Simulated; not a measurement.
# GePt3: symmetry broken, then relaxed, part 2 of 4

Aim: for GePt3, relax the cell and break the symmetry and see whether a relaxation comes back.

DFT PBE, scalar-relativistic, plane waves, PAW. Earlier steps stand in the parts before.

### 3 Relaxing cell and atoms

File input.yaml:

```yaml
crystal:
  lattice:
    - [3.9151027335, -3.9123824958, 0.0]
    - [3.9151027335, 3.9123824958, 0.0]
    - [-3.9070935494, 0.0, 3.9954103287]
  atoms:
    - { symbol: Ge, position: [0.25128952, 0.25128952, 0.50011858] }
    - { symbol: Ge, position: [0.74871048, 0.74871048, 0.49988142] }
    - { symbol: Pt, position: [0.25079966, 0.74920034, 0.5] }
    - { symbol: Pt, position: [0.74920034, 0.25079966, 0.5] }
    - { symbol: Pt, position: [0.69280135, 0.69280135, 0.0022675] }
    - { symbol: Pt, position: [0.30719865, 0.30719865, 0.9977325] }
    - { symbol: Pt, position: [0.8084247, 0.1915753, 0.0] }
    - { symbol: Pt, position: [0.1915753, 0.8084247, 0.0] }
basis:
  ecutwfc: 420
kpoints:
  mp_grid: { grid: [8, 8, 10] }
hamiltonian:
  xc: pbe
scf:
  occupations: { method: gaussian, width: 0.1 }
output:
  forces: true
  stress: true
  eigenvalues: true
relax:
  adjacent_minimum: "off"
  f_tol: 0.005
  max_steps: 80
  cell: { stress_tol: 0.05 }
```

Started as:

```console
$ dft run input.yaml --threads 2 --pin off --max-ram 5120MiB --backend cpu --events-out ev --progress --plain --runs-dir out
```

The log of the run:

```text
Warning: RAYON_NUM_THREADS=2 ignored (pool sized by the plan → 2); use --threads N
Engine: dft, x86_64-unknown-linux-gnu
Pseudopotentials: kind: paw
Pseudopotential: Ge, paw, valence charge 14, recommended cutoff 420 eV (normal), Ge.paw
Pseudopotential: Pt, paw, valence charge 18, recommended cutoff 420 eV (normal), Pt.paw
Functional definition: PBE
  parameter kappa = 0.804
  parameter beta = 0.06672455060314922
  exchange = pbe_x(kappa = kappa, mu = beta*pi^2/3)
  correlation = pbe_c(beta = beta)
Crystal: 8 atoms, lattice volume = 122.398 Å³
Basis set: ecut = 420 eV, 2429 PW (Γ), exchange–correlation on 80×80×80 points (8 copies of the dense FFT grid, shifted against one another)
Bands: 82, of which v1, the nominal top of the filled ones, is band 68 counted from 1 (67 counted from 0)
Symmetry: 4 space group operations
Space group: C2/m (ITA 12), of the structure as read, at distance tolerance 5.0e-5 Å
k-points: 186 of 640
Non-local potential: Ge, projectors of the file, l = 0: 2, l = 1: 2, l = 2: 3, l = 3: 1
Non-local potential: Pt, projectors of the file, l = 0: 3, l = 1: 2, l = 2: 2, l = 3: 1
PAW form: soft (Blöchl's): semilocal exchange-correlation on the pseudo side does not see the compensation charge
PAW one-centre angular grid: Ge, 590 points (default); XC on 64 Gauss nodes
PAW one-centre angular grid: Pt, 590 points (default); XC on 64 Gauss nodes
Initial density: superposition of atomic densities (neutral atoms: chi_scale 0, normalization atom), corrected by the library's trained network
Initial wavefunctions: pseudopotential atomic-orbital guess
Functional: x = pbe(κ = 0.804, μ = 0.2195149727645171), c = pbe(β = 0.06672455060314922)
SCF iter   1: F=—  HF=-83730.497798 eV  |F-HF|=—  |Δ(HF+E_count)|=         —  Δρ=4.87e-3  dr2=1.59e-2  ethr=1.77e-3  ⟨swp⟩=5.2  Hψ=50519  notcnv=0  defer=437
preconditioner: auto → Kerker (q_TF=auto, 2.777 Å⁻¹)  [metal: Δε(μ)=0.000 eV  Ē_g=13.579 eV  σ=0.100 eV  W_gap=0.00  n_scr=58 (ndim 8)  ℏωp=31.5 eV  f_vac=0.000  D(μ)=1.56/eV (n_scr^D=8)]
SCF iter   2: F=—  HF=-83730.504728 eV  |F-HF|=—  |Δ(HF+E_count)|=   6.93e-3  Δρ=2.82e-3  dr2=5.15e-3  ethr=1.17e-5  ⟨swp⟩=1.9  Hψ=21258  notcnv=0  defer=444
SCF iter   3: F=—  HF=-83730.506284 eV  |F-HF|=—  |Δ(HF+E_count)|=   1.56e-3  Δρ=3.84e-4  dr2=2.61e-4  ethr=3.79e-6  ⟨swp⟩=2.1  Hψ=19792  notcnv=0  defer=444
SCF iter   4: F=—  HF=-83730.506228 eV  |F-HF|=—  |Δ(HF+E_count)|=   5.62e-5  Δρ=1.47e-4  dr2=4.72e-5  ethr=1.92e-7  ⟨swp⟩=2.0  Hψ=18591  notcnv=0  defer=444
SCF iter   5: F=—  HF=-83730.506216 eV  |F-HF|=—  |Δ(HF+E_count)|=   1.13e-5  Δρ=7.10e-5  dr2=1.03e-5  ethr=3.47e-8  ⟨swp⟩=2.2  Hψ=19273  notcnv=0  defer=444
SCF iter   6: F=—  HF=-83730.506214 eV  |F-HF|=—  |Δ(HF+E_count)|=   2.10e-6  Δρ=1.58e-5  dr2=4.16e-7  ethr=7.54e-9  ⟨swp⟩=2.0  Hψ=21562  notcnv=0  defer=444
SCF iter   7: F=-83730.506214 eV  HF=-83730.506214 eV  |F-HF|=5.85e-9  |Δ(HF+E_count)|=   4.67e-8  Δρ=3.95e-6  dr2=1.87e-8  ethr=7.35e-11  ⟨swp⟩=8.5  Hψ=62370  notcnv=0
SCF 1 converged in 7 iterations: F = -83730.506214 eV  dr2 = 1.87e-8
relax step   1: F+E_penalty+E_count = -83730.50621415 eV  Δ(F+E_penalty+E_count) = +0.000e0 eV  max|allowed force component| = 1.737e-1 eV/Å  Δτ_max = 0.0000 Å  P = +5.230 GPa  Ω = 122.398 Å³  (7 SCF iters, dr2 threshold 1.00e-7 eV, accepted)
Crystal: 8 atoms, lattice volume = 129.499 Å³
Basis set: ecut = 420 eV, 2553 PW (Γ), exchange–correlation on 80×80×80 points (8 copies of the dense FFT grid, shifted against one another)
Initial density: handed on by an earlier stage of this run
Initial wavefunctions: those handed on with the density
iter 1 solved again at ethr=3.57e-5 eV; its pass at ethr=3.10e-3 eV (dr2=4.85e-2 eV) is discarded
SCF iter   1: F=—  HF=-83730.472976 eV  |F-HF|=—  |Δ(HF+E_count)|=         —  Δρ=5.20e-3  dr2=5.06e-2  ethr=3.57e-5  ⟨swp⟩=1.9  Hψ=60872  notcnv=0
preconditioner: auto → Kerker (q_TF=auto, 2.751 Å⁻¹)  [metal: Δε(μ)=0.022 eV  Ē_g=13.124 eV  σ=0.100 eV  W_gap=0.12  n_scr=58 (ndim 8)  ℏωp=30.6 eV  f_vac=0.000  D(μ)=1.45/eV (n_scr^D=8)]
SCF iter   2: F=—  HF=-83730.465833 eV  |F-HF|=—  |Δ(HF+E_count)|=   7.14e-3  Δρ=3.01e-3  dr2=1.79e-2  ethr=3.57e-5  ⟨swp⟩=1.0  Hψ=15252  notcnv=0
SCF iter   3: F=—  HF=-83730.462324 eV  |F-HF|=—  |Δ(HF+E_count)|=   3.51e-3  Δρ=6.78e-4  dr2=8.47e-4  ethr=1.32e-5  ⟨swp⟩=2.5  Hψ=22125  notcnv=0
SCF iter   4: F=—  HF=-83730.462001 eV  |F-HF|=—  |Δ(HF+E_count)|=   3.23e-4  Δρ=2.62e-4  dr2=1.36e-4  ethr=6.23e-7  ⟨swp⟩=2.0  Hψ=19204  notcnv=0
SCF iter   5: F=—  HF=-83730.461975 eV  |F-HF|=—  |Δ(HF+E_count)|=   2.62e-5  Δρ=8.86e-5  dr2=1.55e-5  ethr=1.00e-7  ⟨swp⟩=2.4  Hψ=24198  notcnv=0
SCF iter   6: F=-83730.461972 eV  HF=-83730.461972 eV  |F-HF|=3.40e-7  |Δ(HF+E_count)|=   2.52e-6  Δρ=2.15e-5  dr2=6.85e-7  ethr=5.88e-10  ⟨swp⟩=4.0  Hψ=63326  notcnv=0
SCF 2 converged in 6 iterations: F = -83730.461972 eV  dr2 = 6.85e-7
relax step   2: F+E_penalty+E_count = -83730.46197212 eV  Δ(F+E_penalty+E_count) = +4.424e-2 eV  max|allowed force component| = 9.399e-2 eV/Å  Δτ_max = 0.0127 Å  P = -6.054 GPa  Ω = 129.499 Å³  energy of the carried Pulay correction = -3.095e-3 eV  (6 SCF iters, dr2 threshold 8.00e-7 eV, rejected (line search))
Crystal: 8 atoms, lattice volume = 125.430 Å³
Basis set: ecut = 420 eV, 2445 PW (Γ), exchange–correlation on 80×80×80 points (8 copies of the dense FFT grid, shifted against one another)
iter 1 solved again at ethr=1.10e-5 eV; its pass at ethr=3.10e-3 eV (dr2=1.50e-2 eV) is discarded
SCF iter   1: F=—  HF=-83730.556178 eV  |F-HF|=—  |Δ(HF+E_count)|=         —  Δρ=3.18e-3  dr2=1.53e-2  ethr=1.10e-5  ⟨swp⟩=2.0  Hψ=61824  notcnv=0
preconditioner: auto → Kerker (q_TF=auto, 2.765 Å⁻¹)  [metal: Δε(μ)=0.004 eV  Ē_g=13.386 eV  σ=0.100 eV  W_gap=0.02  n_scr=58 (ndim 8)  ℏωp=31.1 eV  f_vac=0.000  D(μ)=1.62/eV (n_scr^D=8)]
SCF iter   2: F=—  HF=-83730.553890 eV  |F-HF|=—  |Δ(HF+E_count)|=   2.29e-3  Δρ=1.81e-3  dr2=5.14e-3  ethr=1.10e-5  ⟨swp⟩=1.0  Hψ=15252  notcnv=0
SCF iter   3: F=—  HF=-83730.552835 eV  |F-HF|=—  |Δ(HF+E_count)|=   1.06e-3  Δρ=3.40e-4  dr2=1.89e-4  ethr=3.78e-6  ⟨swp⟩=2.0  Hψ=19953  notcnv=0
SCF iter   4: F=—  HF=-83730.552770 eV  |F-HF|=—  |Δ(HF+E_count)|=   6.50e-5  Δρ=1.32e-4  dr2=2.99e-5  ethr=1.39e-7  ⟨swp⟩=2.0  Hψ=19415  notcnv=0
SCF iter   5: F=—  HF=-83730.552771 eV  |F-HF|=—  |Δ(HF+E_count)|=   1.36e-6  Δρ=4.88e-5  dr2=4.79e-6  ethr=2.20e-8  ⟨swp⟩=2.7  Hψ=24212  notcnv=0
SCF iter   6: F=—  HF=-83730.552769 eV  |F-HF|=—  |Δ(HF+E_count)|=   1.69e-6  Δρ=1.06e-5  dr2=1.79e-7  ethr=3.52e-9  ⟨swp⟩=2.2  Hψ=21275  notcnv=0
SCF iter   7: F=—  HF=-83730.552769 eV  |F-HF|=—  |Δ(HF+E_count)|=   3.14e-8  Δρ=2.93e-6  dr2=1.20e-8  ethr=1.32e-10  ⟨swp⟩=2.0  Hψ=21437  notcnv=0
SCF iter   8: F=—  HF=-83730.552769 eV  |F-HF|=—  |Δ(HF+E_count)|=  1.02e-10  Δρ=8.21e-7  dr2=1.11e-9  ethr=8.81e-12  ⟨swp⟩=2.5  Hψ=22010  notcnv=0
SCF iter   9: F=-83730.552769 eV  HF=-83730.552769 eV  |F-HF|=2.91e-11  |Δ(HF+E_count)|=  1.16e-10  Δρ=2.23e-7  dr2=6.10e-11  ethr=1.00e-12  ⟨swp⟩=2.8  Hψ=53846  notcnv=0
SCF 3 converged in 9 iterations: F = -83730.552769 eV  dr2 = 6.10e-11
relax step   3: F+E_penalty+E_count = -83730.55276936 eV  Δ(F+E_penalty+E_count) = -4.656e-2 eV  max|allowed force component| = 7.937e-2 eV/Å  Δτ_max = 0.0054 Å  P = -0.238 GPa  Ω = 125.430 Å³  energy of the carried Pulay correction = -1.343e-3 eV  (9 SCF iters, accepted)
[... 11 lines left out ...]
relax step   4: F+E_penalty+E_count = -83730.56314843 eV  Δ(F+E_penalty+E_count) = -1.038e-2 eV  max|allowed force component| = 6.999e-2 eV/Å  Δτ_max = 0.0547 Å  P = -0.210 GPa  Ω = 125.312 Å³  energy of the carried Pulay correction = -1.291e-3 eV  (6 SCF iters, dr2 threshold 3.96e-7 eV, accepted)
[... 13 lines left out ...]
relax step   5: F+E_penalty+E_count = -83730.56639915 eV  Δ(F+E_penalty+E_count) = -3.251e-3 eV  max|allowed force component| = 6.656e-2 eV/Å  Δτ_max = 0.0110 Å  P = -0.125 GPa  Ω = 125.283 Å³  energy of the carried Pulay correction = -1.279e-3 eV  (6 SCF iters, dr2 threshold 6.46e-7 eV, accepted)
[... 12 lines left out ...]
relax step   6: F+E_penalty+E_count = -83730.55250990 eV  Δ(F+E_penalty+E_count) = +1.389e-2 eV  max|allowed force component| = 3.977e-1 eV/Å  Δτ_max = 0.1951 Å  P = +1.701 GPa  Ω = 125.170 Å³  energy of the carried Pulay correction = -1.229e-3 eV  (7 SCF iters, dr2 threshold 3.59e-7 eV, rejected (line search))
[... 15 lines left out ...]
relax step   7: F+E_penalty+E_count = -83730.58985770 eV  Δ(F+E_penalty+E_count) = -2.346e-2 eV  max|allowed force component| = 7.905e-2 eV/Å  Δτ_max = 0.0718 Å  P = -0.058 GPa  Ω = 125.490 Å³  energy of the carried Pulay correction = -1.369e-3 eV  (10 SCF iters, accepted)
[... 12 lines left out ...]
relax step   8: F+E_penalty+E_count = -83730.60392313 eV  Δ(F+E_penalty+E_count) = -1.407e-2 eV  max|allowed force component| = 1.822e-2 eV/Å  Δτ_max = 0.0658 Å  P = -0.016 GPa  Ω = 125.656 Å³  energy of the carried Pulay correction = -1.442e-3 eV  (7 SCF iters, dr2 threshold 3.91e-7 eV, accepted)
[... 11 lines left out ...]
relax step   9: F+E_penalty+E_count = -83730.60436806 eV  Δ(F+E_penalty+E_count) = -4.449e-4 eV  max|allowed force component| = 2.199e-3 eV/Å  Δτ_max = 0.0098 Å  P = -0.002 GPa  Ω = 125.678 Å³  energy of the carried Pulay correction = -1.452e-3 eV  (6 SCF iters, dr2 threshold 3.32e-8 eV, accepted)
Initial wavefunctions: pseudopotential atomic-orbital guess (no wavefunctions were taken with the density)
iter 1 solved again at ethr=7.55e-8 eV; its pass at ethr=3.10e-3 eV (dr2=1.03e-4 eV) is discarded
SCF iter   1: F=—  HF=-83730.604149 eV  |F-HF|=—  |Δ(HF+E_count)|=         —  Δρ=6.54e-4  dr2=1.23e-5  ethr=7.55e-8  ⟨swp⟩=3.0  Hψ=86063  notcnv=0
preconditioner: auto → Kerker (q_TF=auto, 2.764 Å⁻¹)  [metal: Δε(μ)=0.002 eV  Ē_g=13.371 eV  σ=0.100 eV  W_gap=0.01  n_scr=54 (ndim 8)  ℏωp=31.1 eV  f_vac=0.000  D(μ)=1.71/eV (n_scr^D=8)]
SCF iter   2: F=—  HF=-83730.605256 eV  |F-HF|=—  |Δ(HF+E_count)|=   1.11e-3  Δρ=3.33e-4  dr2=3.22e-6  ethr=9.05e-9  ⟨swp⟩=1.0  Hψ=15252  notcnv=0
SCF iter   3: F=—  HF=-83730.605640 eV  |F-HF|=—  |Δ(HF+E_count)|=   3.84e-4  Δρ=6.09e-6  dr2=1.13e-8  ethr=2.37e-9  ⟨swp⟩=1.0  Hψ=15252  notcnv=0
SCF iter   4: F=—  HF=-83730.605640 eV  |F-HF|=—  |Δ(HF+E_count)|=   4.21e-8  Δρ=2.08e-6  dr2=4.19e-9  ethr=8.33e-12  ⟨swp⟩=2.0  Hψ=23696  notcnv=0
SCF iter   5: F=—  HF=-83730.605640 eV  |F-HF|=—  |Δ(HF+E_count)|=  4.80e-10  Δρ=4.69e-7  dr2=5.20e-10  ethr=3.08e-12  ⟨swp⟩=2.8  Hψ=27859  notcnv=0
SCF iter   6: F=—  HF=-83730.605640 eV  |F-HF|=—  |Δ(HF+E_count)|=  8.73e-11  Δρ=1.84e-7  dr2=9.88e-11  ethr=1.00e-12  ⟨swp⟩=4.1  Hψ=47728  notcnv=0
SCF iter   7: F=-83730.605640 eV  HF=-83730.605640 eV  |F-HF|=0.00e0  |Δ(HF+E_count)|=  2.91e-11  Δρ=3.83e-8  dr2=2.74e-12  ethr=1.00e-12  ⟨swp⟩=3.7  Hψ=41100  notcnv=0
SCF 10 converged in 7 iterations: F = -83730.605640 eV  dr2 = 2.74e-12
relax step  10: F+E_penalty+E_count = -83730.60563998 eV  Δ(F+E_penalty+E_count) = -1.272e-3 eV  max|allowed force component| = 2.329e-3 eV/Å  Δτ_max = 0.0000 Å  P = -0.009 GPa  Ω = 125.678 Å³  stress off target by 2.92e-2 GPa  SCF on the basis re-selected at this cell (its energy is not comparable with the rows above)  (7 SCF iters)
basis re-selected at this cell: Δ(F+E_penalty+E_count) = -1.272e-3 eV, ΔP = -0.007 GPa vs the last step (what re-selecting the basis moved, of the pressure what is left beyond the Pulay correction that the steps carried, after the strain that the cell walked since its last selection, with what the two solves' SCF thresholds leave and, on support functions, any second-order correction that the steps lacked; it is no measure of the basis error at this ecutwfc). This SCF's stress stands 2.92e-2 GPa from its target on what of the cell is left free (relax.cell.stress_tol is 5.00e-2 GPa) and its largest allowed force component is 2.33e-3 eV/Å (relax.f_tol is 5.00e-3 eV/Å): within both
SCF converged after 7 iterations
Free energy (F): -83730.605640 eV
Harris-Foulkes:  -83730.605640 eV  (|F-HF|=0.00e0)
Internal energy: -83730.597094 eV  (E = F + TS)
E sigma→0 (E₀):  -83730.601367 eV
Entropy (-TS):   -0.008546 eV (-1.068 meV/atom)
Fermi energy:    20.273332 eV
--- Per-component energies (eV) ---
  E_band       = -1089.049524
  E_kinetic    = 4053.800194
  E_local      = -13313.799149  (includes V_loc(G=0)·N_el)
  E_nonlocal   = 2038.963428
  E_hartree    = 5220.485213
  E_xc         = -1723.126894
  E_vxc        = -1948.216897  (∫ρ·V_xc dr)
  E_paw        = -60766.849306  (= ΣΔE_a)
  E_vpaw       = -2360.769384  (= ΣTr[D̂ρ^β])
  E_aug_tail   = 0.001846  (compensation charges beyond the density's cutoff)
  E_ewald      = -19240.072426
  E_smearing   = -0.008546  (= −TS)
  E_closure    = 0.000000  (closes the sum)
  Σ components = -83730.605640   (vs F -83730.605640, Δ=0.00e0)
--- Forces (eV/Å), atoms counted from 1 ---
  atom   1  Ge     0.00232870     0.00000000     0.00085000
  atom   2  Ge    -0.00232870    -0.00000000    -0.00085000
  atom   3  Pt     0.00000000     0.00017115    -0.00000000
  atom   4  Pt    -0.00000000    -0.00017115     0.00000000
  atom   5  Pt     0.00212523     0.00000000     0.00119541
  atom   6  Pt    -0.00212523    -0.00000000    -0.00119541
  atom   7  Pt     0.00000000    -0.00158307    -0.00000000
  atom   8  Pt    -0.00000000     0.00158307     0.00000000
  max |Σ_I F_I| component: 2.17e-19 eV/Å
--- Stress (GPa, compression-positive) ---
       -0.010085       0.000000      -0.020322
        0.000000      -0.009460       0.000000
       -0.020322       0.000000      -0.007668
  P = ⅓ Tr σ = -0.0091 GPa (-0.091 kbar)
--- Band table (eV; the first three rows and the last of 186) ---
  k-point 0: bands = ["-78.1252", "-78.1189", "-78.1020", "-78.0998", "-78.0991", "-78.0924", "-32.5286", "-32.5279", "-32.5199", "-32.4732", "-32.4659", "-32.4471", "-32.4374", "-32.4226", "-32.3430", "-32.3269", "-32.3190", "-32.3038", "-32.2438", "-32.2276", "-32.2043", "-32.2030", "-32.2029", "-32.1871", "-4.8952", "-4.8917", "-4.8866", "-4.8764", "-4.8725", "-4.8701", "-4.8701", "-4.8667", "-4.8632", "-4.8556", "8.1152", "10.1206", "13.4826", "14.2325", "14.2661", "14.3927", "14.6230", "14.6723", "14.9290", "14.9431", "15.5888", "15.9583", "16.0656", "16.4890", "16.6143", "16.8094", "16.8904", "17.0181", "17.4778", "17.4946", "17.6541", "17.6609", "17.7031", "17.7136", "17.7656", "18.1244", "18.4718", "18.7048", "18.7118", "18.9447", "19.2955", "19.6066", "19.8553", "20.2846", "20.3674", "20.4336", "20.7075", "21.1677", "21.5951", "21.6391", "23.8241", "24.0931", "24.1510", "26.1915", "26.6322", "28.3000", "29.0271", "29.3774"]
  k-point 1: bands = ["-78.1248", "-78.1189", "-78.1019", "-78.0998", "-78.0991", "-78.0928", "-32.5265", "-32.5241", "-32.5160", "-32.4676", "-32.4642", "-32.4423", "-32.4370", "-32.4190", "-32.3456", "-32.3315", "-32.3188", "-32.3069", "-32.2460", "-32.2313", "-32.2067", "-32.2048", "-32.2034", "-32.1929", "-4.8950", "-4.8917", "-4.8862", "-4.8761", "-4.8721", "-4.8700", "-4.8697", "-4.8665", "-4.8628", "-4.8559", "8.2177", "10.1397", "13.5173", "14.1883", "14.2551", "14.3904", "14.6038", "14.7664", "14.9164", "14.9375", "15.5923", "15.9436", "16.0568", "16.1961", "16.6364", "16.6433", "16.7389", "17.0004", "17.3131", "17.4635", "17.4864", "17.5481", "17.6165", "17.8195", "17.8815", "18.2727", "18.5063", "18.7655", "18.9741", "18.9865", "19.2404", "19.5718", "19.5828", "20.1721", "20.2420", "20.6010", "21.0427", "21.2218", "21.3034", "22.0008", "24.0986", "24.2027", "24.6112", "26.3752", "26.6194", "28.3420", "28.9351", "29.3848"]
  k-point 2: bands = ["-78.1240", "-78.1188", "-78.1018", "-78.0998", "-78.0991", "-78.0938", "-32.5191", "-32.5151", "-32.5049", "-32.4604", "-32.4520", "-32.4354", "-32.4286", "-32.4080", "-32.3537", "-32.3433", "-32.3204", "-32.3150", "-32.2541", "-32.2394", "-32.2171", "-32.2100", "-32.2077", "-32.2025", "-4.8946", "-4.8918", "-4.8853", "-4.8756", "-4.8714", "-4.8696", "-4.8685", "-4.8662", "-4.8615", "-4.8567", "8.5150", "10.1955", "13.4850", "14.0046", "14.1565", "14.5217", "14.5795", "14.8110", "14.9458", "15.0876", "15.5619", "15.6230", "16.0298", "16.0542", "16.3934", "16.5845", "16.8366", "16.8549", "17.0415", "17.0727", "17.1626", "17.4602", "17.4763", "17.9210", "17.9954", "18.4670", "18.5242", "18.5983", "18.7972", "19.0807", "19.3060", "19.4043", "19.4642", "20.1315", "20.1575", "20.6833", "21.3171", "21.6099", "21.7900", "22.4568", "24.5668", "24.5753", "25.8558", "26.5891", "26.7591", "28.3345", "28.6012", "29.4900"]
  k-point 185: bands = ["-78.1197", "-78.1188", "-78.1070", "-78.0999", "-78.0999", "-78.0921", "-32.5249", "-32.4968", "-32.4570", "-32.4563", "-32.4197", "-32.4107", "-32.3974", "-32.3700", "-32.3694", "-32.3522", "-32.3355", "-32.3189", "-32.2915", "-32.2851", "-32.2489", "-32.2422", "-32.2249", "-32.1895", "-4.8903", "-4.8896", "-4.8789", "-4.8788", "-4.8697", "-4.8694", "-4.8684", "-4.8657", "-4.8588", "-4.8552", "9.7644", "10.3558", "12.3467", "13.3628", "13.5392", "14.4698", "14.5440", "14.6144", "14.8425", "15.3341", "15.6306", "15.9049", "15.9458", "16.1941", "16.2483", "16.4898", "16.6951", "16.7455", "16.8714", "16.9415", "17.0465", "17.2664", "17.4559", "17.4657", "17.5948", "18.0474", "18.1074", "18.2615", "18.5152", "18.7319", "19.0250", "19.4474", "19.4704", "20.2881", "20.8999", "21.0279", "21.9279", "23.3706", "24.1474", "24.9695", "25.4328", "25.8032", "26.4189", "26.4585", "27.2521", "27.4789", "27.6348", "28.0484"]
--- Relaxed structure (9 steps of the walk, 7 accepted, 1 SCFs on fresh bases) ---
  F+E_penalty+E_count = -83730.60563998 eV   max|allowed force component| = 2.329e-3 eV/Å   (the final SCF, on the basis selected at the relaxed cell)
  cell:  # Å, volume = 125.6783 Å³
    - [3.979049973977268, -3.972006419489668, 0.05851588708283565]
    - [3.979049973977268, 3.972006419489668, 0.05851588708283565]
    - [-3.911193792029523, 2.417556724125185e-33, 3.9184327030288912]
  atoms:
    - { symbol: Ge, position: [0.27230812571931123, 0.27230812571931123, 0.49748466701002425] }
    - { symbol: Ge, position: [0.7276918742806888, 0.7276918742806888, 0.502515332989976] }
    - { symbol: Pt, position: [0.26675952105266476, 0.7332404789473352, 0.5000000000000001] }
    - { symbol: Pt, position: [0.7332404789473352, 0.26675952105266476, 0.5000000000000001] }
    - { symbol: Pt, position: [0.7214531196574243, 0.7214531196574243, 0.05054762334997995] }
    - { symbol: Pt, position: [0.2785468803425757, 0.2785468803425757, 0.9494523766500202] }
    - { symbol: Pt, position: [0.8022141950521703, 0.19778580494782977, 1.734723475976807e-18] }
    - { symbol: Pt, position: [0.19778580494782977, 0.8022141950521703, 1.734723475976807e-18] }
```


Step by step:

```csv
step,energy from step 1 (eV/cell),largest force component (eV/Å),pressure (GPa),volume (Å³)
1,0.0000,0.1737,5.23,122.40
2,0.0442,0.0940,-6.05,129.50
3,-0.0466,0.0794,-0.24,125.43
4,-0.0569,0.0700,-0.21,125.31
5,-0.0602,0.0666,-0.12,125.28
6,-0.0463,0.3977,1.70,125.17
7,-0.0836,0.0790,-0.06,125.49
8,-0.0977,0.0182,-0.02,125.66
9,-0.0982,0.0022,0.00,125.68
10,-0.0994,0.0023,-0.01,125.68
```

Step 1 is the start. Step 10 repeats the geometry before it on a plane-wave basis chosen anew for that cell, so its energy need not be comparable with the rows above. Steps 2, 6 were tried and not accepted.

Lengths and angles in the start's conventional setting:

|  | before | after | change |
| --- | --- | --- | --- |
| a (Å) | 7.830 | 7.959 | +1.6 % |
| b (Å) | 7.825 | 7.944 | +1.5 % |
| c (Å) | 5.588 | 5.536 | -0.9 % |
| β (°) | 134.36 | 134.10 | -0.2 % |
| volume (Å³/atom) | 15.30 | 15.71 | +2.7 % |
| shortest distance (Å) | 2.494 | 2.468 | -1.1 % |
| space group (0.01 Å) | C2/m | C2/m | same |

The run keeps the 4 symmetry operations of the start, so it could not have lowered the symmetry.

(Part 2 of 4 ends here.)

Timing: 3 of the runs behind this (PBE single point; inputs of 8 atoms) took 12 s to 1.7 min of wall time each, on 2 threads of Intel Xeon Platinum 8259CL (Skylake/Cascade Lake) or Intel Xeon Platinum 8488C (Sapphire Rapids). The hosts were shared, and the program was a development build.
